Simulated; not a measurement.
**Zr3Ti2N5: further runs on a relaxed guess**

Aim: for this structure of Zr3Ti2N5, see whether it has a gap, which orbitals make up the states near it and how charge is shared.

Computed with an electronic-structure code (DFT PBE, scalar-relativistic, plane waves, PAW, unless a step's input says otherwise).

1 further run of the same task is left out (set aside as unsound or not needed).

## Step 1: Starting point

Symmetry: I4/mmm, No. 139, tetragonal system. Conventional cell: a = 3.174 Å, b = 3.174 Å, c = 22.305 Å, α = 90.00°, β = 90.00°, γ = 90.00°. Around Zr (site symmetry 4mm) lie 6 N at 2.20 to 2.35 Å. Zr (site symmetry 4/mmm) has 6 N at 2.24 to 2.33 Å as nearest neighbours. Ti (site symmetry 4mm) has 6 N at 2.05 to 2.24 Å as nearest neighbours. Around N (site symmetry 4mm) lie 5 Ti at 2.05 to 2.24 Å and 1 Zr at 2.20 Å. N (site symmetry 4mm) has 1 Ti at 2.23 Å and 5 Zr at 2.24 to 2.33 Å as nearest neighbours. Around N (site symmetry 4/mmm) lie 6 Zr at 2.24 to 2.35 Å.

As a file:

```cif
data_structure
_symmetry_space_group_name_H-M 'I4/mmm'
_symmetry_Int_Tables_number 139
_cell_length_a 3.1737
_cell_length_b 3.1737
_cell_length_c 22.3054
_cell_angle_alpha 90.000
_cell_angle_beta 90.000
_cell_angle_gamma 90.000
_cell_volume 224.67
loop_
_atom_site_label
_atom_site_type_symbol
_atom_site_symmetry_multiplicity
_atom_site_Wyckoff_symbol
_atom_site_fract_x
_atom_site_fract_y
_atom_site_fract_z
_atom_site_occupancy
Zr1 Zr 4 e 0.00000 0.00000 0.39476 1
Zr2 Zr 2 a 0.00000 0.00000 0.00000 1
Ti1 Ti 4 e 0.50000 0.50000 0.29546 1
N1 N 4 e 0.50000 0.50000 0.20376 1
N2 N 4 e 0.50000 0.50000 0.39538 1
N3 N 2 b 0.50000 0.50000 0.00000 1
```

The cell was relaxed beforehand at this level, from a generated guess; it is a trial structure. At a tolerance of 0.05 Å it has space group I4/mmm (No. 139); it has 11.23 Å³/atom, an uncorrected energy of -1.67 eV/atom over the elements.

## Step 2: Electronic structure at the relaxed geometry

File input.yaml:

```yaml
crystal:
  lattice:
    - [-1.5868684221, 1.5868684221, 11.1527227927]
    - [1.5868684221, -1.5868684221, 11.1527227927]
    - [1.5868684221, 1.5868684221, -11.1527227927]
  atoms:
    - { symbol: Zr, position: [0.3947588423, 0.3947588423, 0.0] }
    - { symbol: Zr, position: [0.0, 0.0, 0.0] }
    - { symbol: Zr, position: [0.6052411577, 0.6052411577, 0.0] }
    - { symbol: Ti, position: [0.7954619453, 0.7954619453, 0.0] }
    - { symbol: Ti, position: [0.2045380547, 0.2045380547, 0.0] }
    - { symbol: "N", position: [0.7037575049, 0.7037575049, 0.0] }
    - { symbol: "N", position: [0.2962424951, 0.2962424951, 0.0] }
    - { symbol: "N", position: [0.8953839717, 0.8953839717, 0.0] }
    - { symbol: "N", position: [0.5, 0.5, 0.0] }
    - { symbol: "N", position: [0.1046160283, 0.1046160283, 0.0] }
basis:
  ecutwfc: 420
kpoints:
  mp_grid: { grid: [16, 16, 16] }
  band_path:
    path:
      - [[0.0, 0.0, 0.0], [0.0, 0.0, 0.5], [0.25, 0.25, 0.25], [0.0, 0.5, 0.0], [0.0, 0.0, 0.0], [0.5, 0.5, -0.5], [0.25506128, 0.74493872, -0.25506128]]
      - [[-0.25506128, 0.25506128, 0.25506128], [0.0, 0.0, 0.0]]
      - [[0.0, 0.0, 0.5], [-0.01012255, 0.01012255, 0.5]]
      - [[0.5, 0.5, -0.01012255], [0.5, 0.5, -0.5]]
    npoints: 14
hamiltonian:
  xc: pbe
scf:
  occupations: { method: gaussian, width: 0.1 }
  n_extra_bands: 25
output:
  forces: true
  stress: true
  eigenvalues: true
  populations: true
  dos: { projected: true, de: 0.02, nscf_kmesh: { grid: [20, 20, 20] } }
  bader: true
```

Command:

```bash
$ dft run input.yaml --threads 4 --pin off --max-ram 8192MiB --backend cpu --events-out ev --progress --plain --runs-dir out
```

Standard output:

```text
Warning: RAYON_NUM_THREADS=4 ignored (pool sized by the plan → 4); use --threads N
basis.fft_grid_basis auto: the FFT boxes are laid along the combinations [[1, 0, 1], [0, 1, 1], [0, 0, 1]] of the cell's own vectors, 3.174, 3.174 and 11.376 Å long. The dense box has 24×24×80 points. Along the cell's own vectors, as sized, it would have 80×80×80, 11.11 times as many. Of the 16 symmetry operations that the crystal satisfies within crystal.symmetry.tolerance (time reversal apart; of a slab, those that keep its plane) the dense box along the cell's own vectors carries 16, and the one as laid loses 12 of those. basis.fft_grid_basis: typed keeps the cell's own vectors: state it where this run's energies or levels are differenced outside the engine with another run's, or held beside a run that keeps those vectors.
scf.n_extra_bands = 25 over 43 filled bands (N_el = 85.0): the run solves 68 bands
Engine: dft, aarch64-unknown-linux-gnu
Pseudopotentials: kind: paw
Pseudopotential: Zr, paw, valence charge 12, recommended cutoff 420 eV (normal), Zr.paw
Pseudopotential: Ti, paw, valence charge 12, recommended cutoff 420 eV (normal), Ti.paw
Pseudopotential: N, paw, valence charge 5, recommended cutoff 420 eV (normal), N.paw
Functional definition: PBE
  parameter kappa = 0.804
  parameter beta = 0.06672455060314922
  exchange = pbe_x(kappa = kappa, mu = beta*pi^2/3)
  correlation = pbe_c(beta = beta)
Crystal: 10 atoms, lattice volume = 112.337 Å³
Basis set: ecut = 420 eV, 2217 PW (Γ), FFT grids on a1+a3, a2+a3, a3, exchange–correlation on 48×48×160 points (8 copies of the dense FFT grid, shifted against one another)
Bands: 68, of which v1, the nominal top of the filled ones, is band 43 counted from 1 (42 counted from 0)
Symmetry: 16 space group operations
Space group: I4/mmm (ITA 139), of the structure as read, at distance tolerance 4.8e-5 Å
k-points: 349 of 4096
Non-local potential: Zr, projectors of the file, l = 0: 3, l = 1: 2, l = 2: 2, l = 3: 2
Non-local potential: Ti, projectors of the file, l = 0: 3, l = 1: 2, l = 2: 3, l = 3: 1
Non-local potential: N, projectors of the file, l = 0: 2, l = 1: 2, l = 2: 1
PAW form: soft (Blöchl's): semilocal exchange-correlation on the pseudo side does not see the compensation charge
PAW one-centre angular grid: Zr, 590 points (default); XC on 64 Gauss nodes
PAW one-centre angular grid: Ti, 590 points (default); XC on 64 Gauss nodes
PAW one-centre angular grid: N, 110 points (default); XC on 64 Gauss nodes
Initial density: superposition of atomic densities (neutral atoms: chi_scale 0, normalization atom), corrected by the library's trained network
Initial wavefunctions: pseudopotential atomic-orbital guess
Functional: x = pbe(κ = 0.804, μ = 0.2195149727645171), c = pbe(β = 0.06672455060314922)
SCF iter   1: F=—  HF=-19487.627436 eV  |F-HF|=—  |Δ(HF+E_count)|=         —  Δρ=2.26e-3  dr2=3.02e-2  ethr=1.77e-3  ⟨swp⟩=5.2  Hψ=89636  notcnv=0  defer=1325
preconditioner: auto → Kerker (q_TF=auto, 2.604 Å⁻¹)  [metal: Δε(μ)=0.001 eV  Ē_g=10.598 eV  σ=0.100 eV  W_gap=0.01  n_scr=32 (ndim 8)  ℏωp=23.5 eV  f_vac=0.000  D(μ)=4.00/eV (n_scr^D=32)]
SCF iter   2: F=—  HF=-19487.625054 eV  |F-HF|=—  |Δ(HF+E_count)|=   2.38e-3  Δρ=1.44e-3  dr2=1.71e-2  ethr=3.55e-5  ⟨swp⟩=1.0  Hψ=27571  notcnv=0  defer=1680
SCF iter   3: F=—  HF=-19487.624213 eV  |F-HF|=—  |Δ(HF+E_count)|=   8.42e-4  Δρ=5.03e-4  dr2=2.31e-4  ethr=2.01e-5  ⟨swp⟩=1.5  Hψ=17841  notcnv=0  defer=1680
SCF iter   4: F=—  HF=-19487.624169 eV  |F-HF|=—  |Δ(HF+E_count)|=   4.39e-5  Δρ=1.19e-4  dr2=7.95e-5  ethr=2.71e-7  ⟨swp⟩=2.0  Hψ=25465  notcnv=0  defer=1680
SCF iter   5: F=—  HF=-19487.624212 eV  |F-HF|=—  |Δ(HF+E_count)|=   4.30e-5  Δρ=3.53e-5  dr2=3.82e-6  ethr=9.35e-8  ⟨swp⟩=2.0  Hψ=21172  notcnv=0  defer=1680
SCF iter   6: F=—  HF=-19487.624212 eV  |F-HF|=—  |Δ(HF+E_count)|=   3.77e-7  Δρ=8.31e-6  dr2=1.59e-7  ethr=4.50e-9  ⟨swp⟩=2.2  Hψ=25616  notcnv=0  defer=1680
SCF iter   7: F=-19487.624212 eV  HF=-19487.624212 eV  |F-HF|=1.05e-8  |Δ(HF+E_count)|=   2.05e-9  Δρ=2.45e-6  dr2=1.36e-8  ethr=1.18e-10  ⟨swp⟩=8.1  Hψ=89288  notcnv=0
SCF 1 converged in 7 iterations: F = -19487.624212 eV  dr2 = 1.36e-8
NSCF: frozen V_eff on 130 k-points
NSCF: frozen V_eff on 641 k-points
SCF converged after 7 iterations
Free energy (F): -19487.624212 eV
Harris-Foulkes:  -19487.624212 eV  (|F-HF|=1.05e-8)
Internal energy: -19487.604051 eV  (E = F + TS)
E sigma→0 (E₀):  -19487.614131 eV
Entropy (-TS):   -0.020161 eV (-2.016 meV/atom)
Fermi energy:    17.137156 eV
--- Per-component energies (eV) ---
  E_band       = -284.368118
  E_kinetic    = 2213.288297
  E_local      = -3647.787265  (includes V_loc(G=0)·N_el)
  E_nonlocal   = 472.742054
  E_hartree    = 1281.633189
  E_xc         = -991.648491
  E_vxc        = -1214.046703  (∫ρ·V_xc dr)
  E_paw        = -11589.098040  (= ΣΔE_a)
  E_vpaw       = -671.832932  (= ΣTr[D̂ρ^β])
  E_aug_tail   = 0.000868  (compensation charges beyond the density's cutoff)
  E_ewald      = -7226.734662
  E_smearing   = -0.020161  (= −TS)
  E_closure    = 0.000000  (closes the sum)
  Σ components = -19487.624212   (vs F -19487.624212, Δ=0.00e0)
--- Forces (eV/Å), atoms counted from 1 ---
  atom   1  Zr     0.00000000    -0.00000000     0.00120119
  atom   2  Zr    -0.00000000     0.00000000     0.00000000
  atom   3  Zr    -0.00000000    -0.00000000    -0.00120119
  atom   4  Ti     0.00000000     0.00000000     0.00015645
  atom   5  Ti     0.00000000     0.00000000    -0.00015645
  atom   6  N      0.00000000     0.00000000     0.00093697
  atom   7  N      0.00000000     0.00000000    -0.00093697
  atom   8  N      0.00000000     0.00000000     0.00031068
  atom   9  N     -0.00000000     0.00000000     0.00000000
  atom  10  N      0.00000000     0.00000000    -0.00031068
  max |Σ_I F_I| component: 1.08e-19 eV/Å
--- Stress (GPa, compression-positive) ---
       -0.005125      -0.000000       0.000000
       -0.000000      -0.005125       0.000000
        0.000000       0.000000       0.000895
  P = ⅓ Tr σ = -0.0031 GPa (-0.031 kbar)
--- Band table (eV; the first three rows and the last of 349) ---
  k-point 0: bands = ["-40.7671", "-40.7109", "-32.3293", "-32.2230", "-32.1822", "-17.1089", "-17.0059", "-17.0059", "-16.8999", "-16.8999", "-16.8994", "-10.8400", "-10.5017", "-10.2360", "-10.2360", "-10.1544", "-10.0863", "-10.0863", "-9.9935", "-9.9935", "0.6903", "1.3963", "1.4270", "1.4764", "1.8647", "11.5643", "11.6327", "11.6724", "11.8291", "13.6521", "13.6521", "13.8706", "13.8706", "13.9143", "14.0296", "14.0296", "14.0373", "14.0373", "14.2572", "14.6838", "14.7069", "14.7069", "15.4861", "15.5276", "16.6628", "16.6628", "16.7412", "17.5773", "17.9460", "18.2364", "18.7302", "18.7302", "18.8766", "18.8766", "19.3113", "19.9136", "20.1252", "20.1872", "20.1872", "20.2243", "20.4092", "20.7781", "21.4608", "21.5056", "21.5056", "22.1597", "24.0965", "24.1764"]
  k-point 1: bands = ["-40.7649", "-40.7108", "-32.3224", "-32.2183", "-32.1796", "-17.1093", "-17.0181", "-17.0127", "-16.9066", "-16.9045", "-16.8918", "-10.8295", "-10.5261", "-10.2614", "-10.2355", "-10.2108", "-10.1088", "-10.0623", "-10.0320", "-10.0130", "0.7905", "1.5026", "1.5274", "1.5598", "1.9126", "11.5049", "11.5556", "11.6582", "11.7664", "13.2125", "13.2912", "13.3895", "13.4683", "13.5384", "13.5778", "13.6172", "13.6422", "14.0239", "14.5139", "14.5215", "14.8656", "14.9661", "15.9104", "15.9669", "16.5297", "16.9577", "17.0346", "17.7625", "18.2009", "18.4042", "18.6255", "18.8286", "18.8888", "18.9382", "19.7302", "20.1235", "20.1828", "20.2288", "20.4377", "20.4924", "20.8304", "21.2311", "21.3712", "21.4761", "21.7680", "22.3477", "24.1040", "24.1749"]
  k-point 2: bands = ["-40.7585", "-40.7104", "-32.3028", "-32.2048", "-32.1723", "-17.1114", "-17.0431", "-17.0321", "-16.9239", "-16.9179", "-16.8792", "-10.8029", "-10.5870", "-10.3333", "-10.3029", "-10.2513", "-10.1724", "-10.1198", "-10.0680", "-10.0536", "1.0485", "1.7719", "1.7749", "1.7943", "2.0368", "11.3106", "11.3145", "11.5800", "11.6115", "12.5648", "12.5716", "12.6524", "12.6843", "12.8302", "12.9249", "12.9620", "13.1722", "13.2139", "14.2070", "14.2154", "15.9257", "15.9435", "16.1488", "16.8297", "16.8338", "17.5737", "17.7320", "17.9173", "18.3686", "18.6590", "18.6847", "18.8026", "19.1343", "19.3120", "19.9778", "20.1501", "20.3070", "20.6870", "20.7455", "21.1426", "21.1922", "21.3950", "21.4632", "22.6636", "22.8190", "22.9746", "24.1339", "24.1728"]
  k-point 348: bands = ["-40.7671", "-40.7109", "-32.3293", "-32.2230", "-32.1822", "-17.1089", "-17.0059", "-17.0059", "-16.8999", "-16.8999", "-16.8994", "-10.8414", "-10.4979", "-10.2360", "-10.2360", "-10.1568", "-10.0863", "-10.0863", "-9.9935", "-9.9935", "0.9157", "0.9618", "1.4018", "1.6423", "1.9401", "11.0833", "11.1769", "12.2374", "13.2245", "13.3146", "13.6244", "13.6244", "13.8353", "13.8423", "13.8423", "14.0585", "14.0585", "14.3238", "14.3238", "14.3542", "14.3542", "14.6145", "14.7863", "16.1619", "16.5242", "17.1231", "17.1231", "17.5787", "17.8561", "17.8561", "18.2308", "18.4473", "19.2856", "19.2856", "19.3321", "19.8845", "19.9417", "20.4217", "20.4234", "20.4234", "20.6654", "21.1893", "21.3732", "21.3732", "21.5185", "21.9638", "22.1467", "25.4804"]
--- Löwdin populations: 10 sites ---
  site symbol       q [e]
     0     Zr     11.2434
     1     Zr     11.2423
     2     Zr     11.2434
     3     Ti     11.1136
     4     Ti     11.1136
     5      N      5.7803
     6      N      5.7803
     7      N      5.7263
     8      N      5.7094
     9      N      5.7263
  spilling = 0.003780 (of n_electrons = 85.000000)
--- Bader charges: 10 sites ---
  site symbol  charge [e]  shift [e]
     0     Zr      1.9511     0.0008
     1     Zr      1.8949     0.0009
     2     Zr      1.9511     0.0008
     3     Ti      1.7003     0.0002
     4     Ti      1.7003     0.0002
     5      N     -1.7863     0.0002
     6      N     -1.7863     0.0002
     7      N     -1.8691     0.0008
     8      N     -1.8869     0.0009
     9      N     -1.8691     0.0008
  estimated error of the sums over rays = 4.6e-4 e
```

Wall time 2.1 min (4 threads of Arm Neoverse V1, shared host); peak memory 3 GiB.

By site:

```csv
atom,Löwdin electrons,Bader charge (e),Bader volume (Å³)
Zr1,11.24,+1.95,11.2
Zr2,11.24,+1.89,11.5
Zr3,11.24,+1.95,11.2
Ti4,11.11,+1.70,8.8
Ti5,11.11,+1.70,8.8
N6,5.78,-1.79,12.3
N7,5.78,-1.79,12.3
N8,5.73,-1.87,12.1
N9,5.71,-1.89,12.1
N10,5.73,-1.87,12.1
```

The Löwdin counts miss 0.32 of the 85 electrons, which the atomic orbitals do not span, so they are no charges.

From bands.tsv, the levels nearest the Fermi level at the path's corners, in eV from the Fermi level:

```
point  band 40  band 41  band 42  band 43  band 44  band 45  band 46  band 47
    Γ    -2.45    -2.43    -2.43    -1.65    -1.61    -0.47    -0.47    -0.40
    X    -3.14    -3.04    -1.72    -1.55     0.00     0.35     1.68     1.75
    P    -3.35    -2.43    -2.43    -0.76    -0.76     1.08     1.08     1.81
    N    -4.59     1.00     1.04     1.04     1.07     1.46     1.50     2.20
    Γ    -2.45    -2.43    -2.43    -1.65    -1.61    -0.47    -0.47    -0.40
    M    -2.78    -2.78    -2.52    -2.35    -0.97    -0.61    -0.01    -0.01
    S    -4.60     0.98     1.02     1.02     1.11     1.45     1.53     2.10
   S0    -4.60     0.98     1.02     1.02     1.11     1.45     1.53     2.10
    Γ    -2.45    -2.43    -2.43    -1.65    -1.61    -0.47    -0.47    -0.40
    X    -3.14    -3.04    -1.72    -1.55     0.00     0.35     1.68     1.75
    R    -3.05    -3.02    -1.72    -1.55     0.01     0.35     1.68     1.76
    G    -3.05    -3.02    -1.72    -1.55     0.01     0.35     1.68     1.76
    M    -2.78    -2.78    -2.52    -2.35    -0.97    -0.61    -0.01    -0.01
```

Counts of states by energy window (eV from the Fermi level), total and by projection:

```csv
from,to,total,Zr 4d,Ti 3d,N 2p
-7,-6,5.08,0.99,0.39,2.96
-6,-5,8.72,1.84,0.68,5.64
-5,-4,11.41,1.88,1.59,7.48
-4,-3,3.66,0.50,0.38,2.66
-3,-2,0.65,0.19,0.13,0.32
-2,-1,1.48,0.60,0.50,0.34
-1,0,3.04,1.14,1.30,0.52
0,1,5.22,1.56,2.81,0.67
1,2,8.46,1.88,5.40,0.91
2,3,8.05,3.69,2.88,1.07
3,4,9.80,5.23,2.32,1.50
4,5,4.92,2.85,0.62,0.73
5,6,5.04,2.39,0.21,0.78
```

A further 51 or so states lie below the table's range.

## Step 3: A further run, with the input changed

Edit input.yaml of step 2 so:

```diff
@@ -20,9 +20,2 @@
   mp_grid: { grid: [16, 16, 16] }
-  band_path:
-    path:
-      - [[0.0, 0.0, 0.0], [0.0, 0.0, 0.5], [0.25, 0.25, 0.25], [0.0, 0.5, 0.0], [0.0, 0.0, 0.0], [0.5, 0.5, -0.5], [0.25506128, 0.74493872, -0.25506128]]
-      - [[-0.25506128, 0.25506128, 0.25506128], [0.0, 0.0, 0.0]]
-      - [[0.0, 0.0, 0.5], [-0.01012255, 0.01012255, 0.5]]
-      - [[0.5, 0.5, -0.01012255], [0.5, 0.5, -0.5]]
-    npoints: 14
 hamiltonian:
@@ -30,10 +23,7 @@
 scf:
-  occupations: { method: gaussian, width: 0.1 }
-  n_extra_bands: 25
+  occupations: { method: fermi_dirac, width: 0.005 }
 output:
   forces: true
+  eigenvalues: true
   stress: true
-  eigenvalues: true
-  populations: true
-  dos: { projected: true, de: 0.02, nscf_kmesh: { grid: [20, 20, 20] } }
-  bader: true
+total_charge: 1
```

Command:

```bash
$ dft run input.yaml --threads 4 --pin off --max-ram 8192MiB --backend cpu --events-out ev --progress --plain --runs-dir out
```

Standard output, shortened:

```text
Warning: RAYON_NUM_THREADS=4 ignored (pool sized by the plan → 4); use --threads N
[...]
Pseudopotentials: kind: paw
Pseudopotential: Zr, paw, valence charge 12, recommended cutoff 420 eV (normal), Zr.paw
Pseudopotential: Ti, paw, valence charge 12, recommended cutoff 420 eV (normal), Ti.paw
Pseudopotential: N, paw, valence charge 5, recommended cutoff 420 eV (normal), N.paw
Functional definition: PBE
[...]
Crystal: 10 atoms, lattice volume = 112.337 Å³
Basis set: ecut = 420 eV, 2217 PW (Γ), FFT grids on a1+a3, a2+a3, a3, exchange–correlation on 48×48×160 points (8 copies of the dense FFT grid, shifted against one another)
Bands: 52, of which v1, the nominal top of the filled ones, is band 42 counted from 1 (41 counted from 0)
Symmetry: 16 space group operations
Space group: I4/mmm (ITA 139), of the structure as read, at distance tolerance 4.8e-5 Å
k-points: 349 of 4096
[...]
SCF converged after 9 iterations
Free energy (F): -19504.612739 eV
[...]
E sigma→0 (E₀):  -19504.612574 eV
Entropy (-TS):   -0.000330 eV (-0.033 meV/atom)
Fermi energy:    16.865632 eV
[...]
--- Forces (eV/Å), atoms counted from 1 ---
  atom   1  Zr     0.00000000    -0.00000000    -0.10779325
  atom   2  Zr    -0.00000000     0.00000000    -0.00000000
  atom   3  Zr    -0.00000000    -0.00000000     0.10779325
  atom   4  Ti     0.00000000    -0.00000000    -0.02022685
  atom   5  Ti     0.00000000     0.00000000     0.02022685
  atom   6  N      0.00000000     0.00000000     0.12848100
  atom   7  N      0.00000000     0.00000000    -0.12848100
  atom   8  N      0.00000000     0.00000000     0.02842536
[...]
--- Stress (GPa, compression-positive) ---
       10.052731      -0.000000       0.000000
       -0.000000      10.052731       0.000000
        0.000000       0.000000       9.824841
  P = ⅓ Tr σ = 9.9768 GPa (99.768 kbar)
--- Band table (eV; the first three rows and the last of 349) ---
[...]
```

It took 34 s on 4 threads of Arm Neoverse V1, shared host; peak memory 1.5 GiB.

## Step 4: Checking the result

This run ends as converged. Convergence says nothing about whether the input makes sense.

The suspect setting: total_charge is 1. The net charge is not the one intended, so the run treats another number of electrons.

The way back: delete total_charge (the default then holds).

| run | ending | energy change | pressure (GPa) | gap (eV) | force (eV/Å) | cycles | time |
| --- | --- | --- | --- | --- | --- | --- | --- |
| step 2 | converged | - | 0.0 | 0.00 | 0.00 | 7 | 2.1 min |
| altered | converged | not comparable | 10.0 | 0.00 | 0.13 | 9 | 34 s |

A change of charge puts the total energy on another scale; the pressure goes from 0.0 to 10.0 GPa and the largest force goes from 0.00 to 0.13 eV/Å. The smearing changed too.

## Step 5: Summary of results

| quantity | value |
| --- | --- |
| gap | none (metal) |
| states at the Fermi level | 4.13 per eV per cell |
| Bader charges | Zr +1.89 to +1.95, Ti +1.70, N -1.89 to -1.79 e |

In words: There is no gap at this level. Of the projected weight within 0.25 eV of the Fermi level, the largest part is Ti 3d (48 %) and Zr 4d (35 %). Bader charges reach 2.0 e, so charge transfer in this metal is strong. Spin polarisation is off in the runs that give these values; a magnetic solution could lie lower.
